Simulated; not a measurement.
# AsBr− (doublet): one geometry, many settings at distance As1–Br2 = 3.807 Å

Aim: run AsBr− (doublet) at one geometry under a spread of methods and options, and see what each costs and gives.

Computed with an electronic-structure code, Gaussian basis. Level: the settings change from run to run.

20 further runs of the same task are left out: 1 for a known fault of the program, 18 that didn't finish, 1 set aside as unsound or not needed.

## (1) What is computed

The geometry derives from a PBE0/def2-TZVPD stationary point (not a proven minimum). One bond is set to the value named and the two fragments are kept rigid. No spin-orbit coupling is included. The filled d shell of As, Br may be among the frozen orbitals whatever the setting's name suggests; the logs give the count.

2 atoms, charge -1, spin multiplicity 2.

Atoms are counted from 1 here; the program's logs count them from 0.

No contacts short enough for the rule that draws bonds.

## (2) MP2 on UHF/STO-3G

Contents of in.yaml:

```yaml
crystal:
  periodic: [false, false, false]
  atoms:
    - {symbol: As, position_ang: [0.000000, 0.000000, 0.000000]}
    - {symbol: Br, position_ang: [0.000000, 0.000000, 3.807000]}
basis:
  gaussian: {orbitals: STO-3G}
total_charge: -1
magnetization: {spin_polarized: true, initial_magnetization: 1}
correlation: {method: mp2, electrons: all}
scf: {lower_state_search: off}
output: {forces: true}
```

Started as:

```bash
> dft run in.yaml --threads 1 --pin off --events-out ev --progress --plain --max-ram 2393MiB
```

What it wrote:

```text
Functional definition: HF
  name "HF"
  cite "Fock, Z. Phys. 61, 126 (1930) doi:10.1007/BF01340294"
  parent pbe
  exchange = exact_x
  correlation = 0
these checks for a lower state are left out or cut short: starts, cluster_reference, orbital_swaps, neighbouring_geometries, increment
342 factors; integrals over basis functions are off by at most 6.6e-6 eV
mean field evaluation 1: about -129354.7281 eV, gradient 1.2e0 eV
mean field evaluation 2: about -129354.7290 eV, gradient 1.2e0 eV
mean field evaluation 4: about -129354.8195 eV, gradient 2.1e-1 eV
mean field evaluation 8: about -129354.8262 eV, gradient 1.9e-7 eV
mean field evaluation 16: about -129355.9567 eV, gradient 4.7e-4 eV
mean field -129355.95661162 eV, -4753.7437248604 hartree, gradient 1.7e-6 eV, S^2 1.734708; 1 other end points of the search recorded, 0 dependent functions left out
reference -129355.95661162 eV, -4753.7437248604 hartree; 35, 34 occupied and 1, 2 virtual orbitals, 342 factors
second order -0.06062886 eV of doubles, -0.00000000 eV of singles
the calculation of the forces begins
Total energy: -129356.01724048 eV, -4753.7459529300 hartree
Atom 0 at     0.000000     0.000000     0.000000 Å, force    -0.000000    -0.000000     0.322166 eV/Å
Atom 1 at     0.000000     0.000000     3.807000 Å, force     0.000000     0.000000    -0.322166 eV/Å
Dipole moment:     0.006280     0.000000    -1.626664 e Å
Checks for a lower state left out: starts, cluster_reference, orbital_swaps, neighbouring_geometries, increment
```

Run time: 0.6 s. Hardware: 1 thread of AMD EPYC 9R45, shared host.

From the report: ⟨S²⟩ of the determinant 1.735 (pure doublet: 0.75). The determinant is far from a pure spin state, so its energy mixes those of several spin states (harmless only where they are near-degenerate, as at dissociation).

## (3) HF/aug-cc-pVDZ

Contents of in.yaml:

```yaml
crystal:
  periodic: [false, false, false]
  atoms:
    - {symbol: As, position_ang: [0.000000, 0.000000, 0.000000]}
    - {symbol: Br, position_ang: [0.000000, 0.000000, 3.807000]}
basis:
  gaussian: {orbitals: aug-cc-pVDZ}
total_charge: -1
magnetization: {spin_polarized: false, initial_magnetization: 1}
hamiltonian: {xc: hf}
output: {orbitals: {seedname: orbitals}}
```

Launched as before.

What it wrote:

```text
Functional definition: HF
  name "HF"
  cite "Fock, Z. Phys. 61, 126 (1930) doi:10.1007/BF01340294"
  parent pbe
  exchange = exact_x
  correlation = 0
819 factors; integrals over basis functions are off by at most 4.7e-4 eV
mean field evaluation 1: about -130792.4619 eV, gradient 1.0e1 eV
mean field evaluation 2: about -130792.4653 eV, gradient 1.0e1 eV
mean field evaluation 4: about -130793.2430 eV, gradient 9.7e-1 eV
mean field evaluation 8: about -130793.2572 eV, gradient 1.5e-1 eV
mean field evaluation 16: about -130783.4979 eV, gradient 3.2e1 eV
mean field evaluation 32: about -130793.1563 eV, gradient 4.4e-1 eV
mean field evaluation 64: about -130790.1258 eV, gradient 3.3e0 eV
mean field evaluation 96: about -130792.4160 eV, gradient 8.4e-1 eV
mean field evaluation 128: about -130792.8113 eV, gradient 3.3e-4 eV
mean field -130793.25767843 eV, -4806.5635648280 hartree, gradient 1.9e-5 eV, S^2 0.750000; 4 other end points of the search recorded, 0 dependent functions left out
reference -130793.25767843 eV, -4806.5635648280 hartree; 35, 34 occupied and 37, 38 virtual orbitals, 819 factors
Total energy: -130793.25767843 eV, -4806.5635648280 hartree
```

Run time: 4 s. Hardware: 1 thread of AMD EPYC 9R45, shared host.

## (4) MRCISD+Q(relaxed)(7,5)/STO-3G

Contents of in.yaml:

```yaml
crystal:
  periodic: [false, false, false]
  atoms:
    - {symbol: As, position_ang: [0.000000, 0.000000, 0.000000]}
    - {symbol: Br, position_ang: [0.000000, 0.000000, 3.807000]}
basis:
  gaussian: {orbitals: STO-3G}
total_charge: -1
magnetization: {spin_polarized: false, initial_magnetization: 1}
correlation: {method: fic_mrcisd_q_relaxed, electrons: outside_noble_gas, active_space: {window: {electrons: 7, orbitals: 5}}}
scf: {lower_state_search: full}
```

Same command.

What it wrote:

```text
Functional definition: HF
  name "HF"
  cite "Fock, Z. Phys. 61, 126 (1930) doi:10.1007/BF01340294"
  parent pbe
  exchange = exact_x
  correlation = 0
342 factors; integrals over basis functions are off by at most 6.6e-6 eV
mean field evaluation 1: about -129354.7283 eV, gradient 1.7e0 eV
mean field evaluation 2: about -129354.7292 eV, gradient 1.7e0 eV
mean field evaluation 4: about -129354.8132 eV, gradient 2.7e-1 eV
mean field evaluation 8: about -129354.8160 eV, gradient 3.0e-7 eV
mean field evaluation 16: about -129354.3985 eV, gradient 2.4e-2 eV
mean field evaluation 32: about -129354.4373 eV, gradient 2.6e-1 eV
mean field evaluation 64: about -129354.3978 eV, gradient 1.0e-1 eV
mean field evaluation 96: about -129354.4908 eV, gradient 3.8e0 eV
mean field evaluation 128: about -129354.7174 eV, gradient 1.6e0 eV
mean field -129354.81597993 eV, -4753.7018074189 hartree, gradient 6.2e-7 eV, S^2 0.750000; 19 other end points of the search recorded, 0 dependent functions left out
reference -129354.81597993 eV, -4753.7018074189 hartree; 35, 34 occupied and 1, 2 virtual orbitals, 342 factors
state -129355.34319409 eV, -4753.7211821820 hartree
contracted CI cycle   1: correlation 0.00000000 eV, 0.0000000000 hartree, residual 6.84e-2 eV
contracted CI cycle   2: correlation -0.00022621 eV, -0.0000083132 hartree, residual 1.51e-2 eV
contracted CI cycle   3: correlation -0.00025912 eV, -0.0000095225 hartree, residual 8.04e-3 eV
contracted CI cycle   4: correlation -0.00026224 eV, -0.0000096371 hartree, residual 3.00e-3 eV
contracted CI cycle   5: correlation -0.00026271 eV, -0.0000096545 hartree, residual 1.19e-3 eV
state -129355.34319409 eV, -4753.7211821820 hartree; corrected -129355.34345681 eV, -4753.7211918368 hartree
Total energy: -129355.34345681 eV, -4753.7211918368 hartree
```

Run time: 3.3 s. Hardware: 1 thread of AMD EPYC 9R45, shared host.

From the report: 13 determinants; active occupations 1.99, 1.99, 1.69, 1.00, 0.32.

## (5) CASSCF(5,4)/STO-3G

Contents of in.yaml:

```yaml
crystal:
  periodic: [false, false, false]
  atoms:
    - {symbol: As, position_ang: [0.000000, 0.000000, 0.000000]}
    - {symbol: Br, position_ang: [0.000000, 0.000000, 3.807000]}
basis:
  gaussian: {orbitals: STO-3G}
total_charge: -1
magnetization: {spin_polarized: false, initial_magnetization: 1}
correlation: {active_space: {window: {electrons: 5, orbitals: 4}}}
```

Launched as before.

What it wrote:

```text
Functional definition: HF
  name "HF"
  cite "Fock, Z. Phys. 61, 126 (1930) doi:10.1007/BF01340294"
  parent pbe
  exchange = exact_x
  correlation = 0
342 factors; integrals over basis functions are off by at most 6.6e-6 eV
mean field evaluation 1: about -129354.7283 eV, gradient 1.7e0 eV
mean field evaluation 2: about -129354.7292 eV, gradient 1.7e0 eV
mean field evaluation 4: about -129354.8132 eV, gradient 2.7e-1 eV
mean field evaluation 8: about -129354.8160 eV, gradient 3.0e-7 eV
mean field evaluation 16: about -129354.3985 eV, gradient 2.4e-2 eV
mean field evaluation 32: about -129354.4373 eV, gradient 2.6e-1 eV
mean field evaluation 64: about -129354.3978 eV, gradient 1.0e-1 eV
mean field -129354.81597993 eV, -4753.7018074189 hartree, gradient 6.2e-7 eV, S^2 0.750000; 15 other end points of the search recorded, 0 dependent functions left out
reference -129354.81597993 eV, -4753.7018074189 hartree; 35, 34 occupied and 1, 2 virtual orbitals, 342 factors
state -129355.31733918 eV, -4753.7202320317 hartree
Total energy: -129355.31733918 eV, -4753.7202320317 hartree
```

Wall time 3.9 s (1 thread of AMD EPYC 9R45, shared host).

From the report: 24 determinants; active occupations 1.99, 1.66, 1.00, 0.35.

## (6) CASSCF(3,2)/def2-SVP

Contents of in.yaml:

```yaml
crystal:
  periodic: [false, false, false]
  atoms:
    - {symbol: As, position_ang: [0.000000, 0.000000, 0.000000]}
    - {symbol: Br, position_ang: [0.000000, 0.000000, 3.807000]}
basis:
  gaussian: {orbitals: def2-SVP}
total_charge: -1
magnetization: {spin_polarized: false, initial_magnetization: 1}
correlation: {active_space: {window: {electrons: 3, orbitals: 2}}}
```

Launched as before.

What it wrote:

```text
Functional definition: HF
  name "HF"
  cite "Fock, Z. Phys. 61, 126 (1930) doi:10.1007/BF01340294"
  parent pbe
  exchange = exact_x
  correlation = 0
623 factors; integrals over basis functions are off by at most 1.6e-4 eV
mean field evaluation 1: about -130777.5808 eV, gradient 1.0e1 eV
mean field evaluation 2: about -130777.5868 eV, gradient 1.0e1 eV
mean field evaluation 4: about -130777.9789 eV, gradient 8.1e-1 eV
mean field evaluation 8: about -130777.9829 eV, gradient 6.1e-4 eV
mean field evaluation 16: about -130776.1814 eV, gradient 9.8e0 eV
mean field evaluation 32: about -130776.9893 eV, gradient 3.6e-2 eV
mean field evaluation 64: about -130777.7233 eV, gradient 8.7e-1 eV
mean field evaluation 96: about -130761.1096 eV, gradient 4.9e1 eV
mean field evaluation 128: about -130776.3932 eV, gradient 5.0e0 eV
mean field evaluation 160: about -130777.5868 eV, gradient 1.0e1 eV
mean field evaluation 192: about -130777.4444 eV, gradient 2.4e-6 eV
mean field -130777.98293090 eV, -4806.0022282101 hartree, gradient 3.0e-6 eV, S^2 0.750000; 15 other end points of the search recorded, 0 dependent functions left out
reference -130777.98293090 eV, -4806.0022282101 hartree; 35, 34 occupied and 29, 30 virtual orbitals, 623 factors
state -130777.98293090 eV, -4806.0022282101 hartree
Total energy: -130777.98293090 eV, -4806.0022282101 hartree
```

Wall time 18 s (1 thread of AMD EPYC 9R45, shared host).

From the report: 2 determinants; active occupations 2.00, 1.00. With so small a space the active step adds no correlation: the energy is the mean field's.

## (7) CCSD/STO-3G

Contents of in.yaml:

```yaml
crystal:
  periodic: [false, false, false]
  atoms:
    - {symbol: As, position_ang: [0.000000, 0.000000, 0.000000]}
    - {symbol: Br, position_ang: [0.000000, 0.000000, 3.807000]}
basis:
  gaussian: {orbitals: STO-3G, fitting: {mean_field: def2-universal-jkfit}}
total_charge: -1
magnetization: {spin_polarized: true, initial_magnetization: 1}
hamiltonian: {xc: {name: PBE}}
correlation: {method: ccsd, electrons: outside_noble_gas}
```

The command is unchanged.

What it wrote:

```text
Functional definition: PBE
  name "PBE"
  cite "Perdew, Burke & Ernzerhof, Phys. Rev. Lett. 77, 3865 (1996) doi:10.1103/PhysRevLett.77.3865"
  parent pbe
  parameter kappa = 0.804
  parameter beta = 0.06672455060314922
  exchange = pbe_x(kappa = kappa, mu = beta*pi^2/3)
  correlation = pbe_c(beta = beta)
532 factors; integrals over basis functions are off by at most 1.8e-2 eV
mean field evaluation 1: about -129402.8865 eV, gradient 3.2e0 eV
mean field evaluation 2: about -129402.8857 eV, gradient 3.2e0 eV
mean field evaluation 4: about -129401.2916 eV, gradient 8.8e-1 eV
mean field evaluation 8: about -129403.3410 eV, gradient 1.3e0 eV
mean field evaluation 16: about -129404.0509 eV, gradient 2.6e-1 eV
mean field evaluation 32: about -129403.3876 eV, gradient 8.5e-2 eV
mean field evaluation 64: about -129403.9279 eV, gradient 4.8e-2 eV
mean field evaluation 96: about -129393.0599 eV, gradient 2.4e1 eV
mean field evaluation 128: about -129404.0718 eV, gradient 3.8e-2 eV
mean field evaluation 160: about -129400.7774 eV, gradient 4.2e0 eV
mean field evaluation 192: about -129395.7953 eV, gradient 1.5e1 eV
mean field evaluation 224: about -129404.0721 eV, gradient 1.5e-2 eV
mean field -129404.07207869 eV, -4755.5119356613 hartree, gradient 1.5e-6 eV, S^2 1.707839; 12 other end points of the search recorded, 0 dependent functions left out
28 core orbitals not correlated: weight in the atoms' cores, before any rotation towards them, 1.000 or more for the frozen orbitals, at most 0.000 for the correlated occupied ones
reference -129355.25870356 eV, -4753.7180772122 hartree; 7, 6 occupied and 1, 2 virtual orbitals, 532 factors
second order -0.15087537 eV of doubles, -0.35172509 eV of singles
cycle   1  -0.40012417 eV  change   -1.0e-1 eV  update   7.5e-2
cycle   2  -0.48551849 eV  change   -8.5e-2 eV  update   6.5e-2
cycle   3  -0.56082731 eV  change   -7.5e-2 eV  update   5.8e-2
cycle   4  -0.62926547 eV  change   -6.8e-2 eV  update   5.3e-2
cycle   5  -0.88420110 eV  change   -2.5e-1 eV  update   4.9e-2
cycle   6  -1.09698702 eV  change   -2.1e-1 eV  update   4.3e-2
cycle   7  -1.17312670 eV  change   -7.6e-2 eV  update   9.3e-2
cycle   8  -1.26833771 eV  change   -9.5e-2 eV  update   7.7e-2
cycle   9  -1.34857508 eV  change   -8.0e-2 eV  update   6.3e-2
cycle  10  -1.41593471 eV  change   -6.7e-2 eV  update   5.3e-2
cycle  11  -1.65530139 eV  change   -2.4e-1 eV  update   4.6e-2
cycle  12  -1.86262628 eV  change   -2.1e-1 eV  update   3.1e-2
cycle  13  -1.98252836 eV  change   -1.2e-1 eV  update   4.1e-2
cycle  14  -2.19673990 eV  change   -2.1e-1 eV  update   2.7e-2
cycle  15  -2.13517878 eV  change    6.2e-2 eV  update   1.8e-2
cycle  16  -2.13142182 eV  change    3.8e-3 eV  update   2.7e-3
cycle  17  -2.11677460 eV  change    1.5e-2 eV  update   3.3e-3
cycle  18  -2.14371320 eV  change   -2.7e-2 eV  update   3.2e-3
cycle  19  -2.13093464 eV  change    1.3e-2 eV  update   1.0e-3
cycle  20  -2.13610813 eV  change   -5.2e-3 eV  update   4.3e-4
cycle  21  -2.13637409 eV  change   -2.7e-4 eV  update   3.0e-4
cycle  22  -2.13595985 eV  change    4.1e-4 eV  update   6.4e-5
cycle  23  -2.13594262 eV  change    1.7e-5 eV  update   4.4e-5
cycle  24  -2.13590272 eV  change    4.0e-5 eV  update   3.0e-5
cycle  25  -2.13587348 eV  change    2.9e-5 eV  update   2.0e-5
cycle  26  -2.13585572 eV  change    1.8e-5 eV  update   9.8e-6
cycle  27  -2.13586820 eV  change   -1.2e-5 eV  update   5.2e-6
cycle  28  -2.13586461 eV  change    3.6e-6 eV  update   2.8e-6
cycle  29  -2.13586514 eV  change   -5.3e-7 eV  update   1.7e-6
WARN: the results are in doubt because among natural orbitals full CI differs from the method by +2.154 eV
Total energy: -129357.39456870 eV, -4753.7965688085 hartree
In doubt: among natural orbitals full CI differs from the method by +2.154 eV
```

It took 5.5 s on 1 thread of AMD EPYC 9R45, shared host.

From the report: ⟨S²⟩ of the determinant 1.708 (pure doublet: 0.75); correlation -2.1359 eV; T1 0.115; largest double amplitude 1.15. The determinant is far from a pure spin state, so its energy mixes those of several spin states (harmless only where they are near-degenerate, as at dissociation). The orbitals are Kohn-Sham ones, so correlation energy and T1 don't compare with those on Hartree-Fock orbitals. Mind the lines of doubt at the end of the log.

## (8) CCSD(T) on ROHF/def2-mTZVP

Contents of in.yaml:

```yaml
crystal:
  periodic: [false, false, false]
  atoms:
    - {symbol: As, position_ang: [0.000000, 0.000000, 0.000000]}
    - {symbol: Br, position_ang: [0.000000, 0.000000, 3.807000]}
basis:
  gaussian: {orbitals: def2-mTZVP}
total_charge: -1
magnetization: {spin_polarized: false, initial_magnetization: 1}
correlation: {method: ccsd_t, electrons: outside_noble_gas, diis_vectors: 12}
scf: {lower_state_search: off}
output: {forces: true}
```

Launched as before.

What it wrote:

```text
Functional definition: HF
  name "HF"
  cite "Fock, Z. Phys. 61, 126 (1930) doi:10.1007/BF01340294"
  parent pbe
  exchange = exact_x
  correlation = 0
these checks for a lower state are left out or cut short: starts, cluster_reference, orbital_swaps, neighbouring_geometries, increment
692 factors; integrals over basis functions are off by at most 1.5e-4 eV
mean field evaluation 1: about -130793.9131 eV, gradient 1.1e1 eV
mean field evaluation 2: about -130793.9206 eV, gradient 1.1e1 eV
mean field evaluation 4: about -130794.3780 eV, gradient 1.0e0 eV
mean field evaluation 8: about -130794.3835 eV, gradient 2.8e-3 eV
mean field -130794.38354063 eV, -4806.6049395007 hartree, gradient 6.2e-6 eV, S^2 0.750000; 0 other end points of the search recorded, 0 dependent functions left out
28 core orbitals not correlated: weight in the atoms' cores, before any rotation towards them, 1.000 or more for the frozen orbitals, at most 0.000 for the correlated occupied ones
reference -130794.38354063 eV, -4806.6049395007 hartree; 7, 6 occupied and 37, 38 virtual orbitals, 692 factors
second order -5.44916768 eV of doubles, -0.05575488 eV of singles
cycle   1  -6.06307494 eV  change   -5.6e-1 eV  update   7.5e-2
cycle   2  -6.21376297 eV  change   -1.5e-1 eV  update   3.5e-2
cycle   3  -6.29598877 eV  change   -8.2e-2 eV  update   2.9e-2
cycle   4  -6.31366447 eV  change   -1.8e-2 eV  update   1.6e-2
cycle   5  -6.31448725 eV  change   -8.2e-4 eV  update   9.1e-3
cycle   6  -6.32012225 eV  change   -5.6e-3 eV  update   5.8e-3
cycle   7  -6.32469160 eV  change   -4.6e-3 eV  update   3.7e-3
cycle   8  -6.32634537 eV  change   -1.7e-3 eV  update   2.5e-3
cycle   9  -6.32761146 eV  change   -1.3e-3 eV  update   9.9e-4
cycle  10  -6.32755123 eV  change    6.0e-5 eV  update   2.7e-4
cycle  11  -6.32747703 eV  change    7.4e-5 eV  update   1.5e-4
cycle  12  -6.32753142 eV  change   -5.4e-5 eV  update   9.5e-5
cycle  13  -6.32754197 eV  change   -1.1e-5 eV  update   4.3e-5
cycle  14  -6.32752687 eV  change    1.5e-5 eV  update   1.8e-5
cycle  15  -6.32752714 eV  change   -2.8e-7 eV  update   9.7e-6
cycle  16  -6.32752748 eV  change   -3.4e-7 eV  update   4.9e-6
cycle  17  -6.32752888 eV  change   -1.4e-6 eV  update   2.5e-6
cycle  18  -6.32752892 eV  change   -3.6e-8 eV  update   8.7e-7
cycle  19  -6.32752853 eV  change    3.9e-7 eV  update   3.5e-7
cycle  20  -6.32752853 eV  change  -3.3e-10 eV  update   1.5e-7
perturbative correction -0.16832632 eV, -0.0061858781 hartree
the calculation of the forces begins
Total energy: -130800.87939547 eV, -4806.8436577632 hartree
Atom 0 at     0.000000     0.000000     0.000000 Å, force    -0.000000     0.000000     0.659019 eV/Å
Atom 1 at     0.000000     0.000000     3.807000 Å, force     0.000000    -0.000000    -0.659019 eV/Å
Dipole moment:    -0.000000    -0.000000    -1.151716 e Å
Checks for a lower state left out: starts, cluster_reference, orbital_swaps, neighbouring_geometries, increment
```

Wall time 6.5 s (1 thread of AMD EPYC 9R45, shared host).

From the report: correlation -6.4959 eV; T1 0.021; largest double amplitude 0.16.

[end of part 1 of 2]
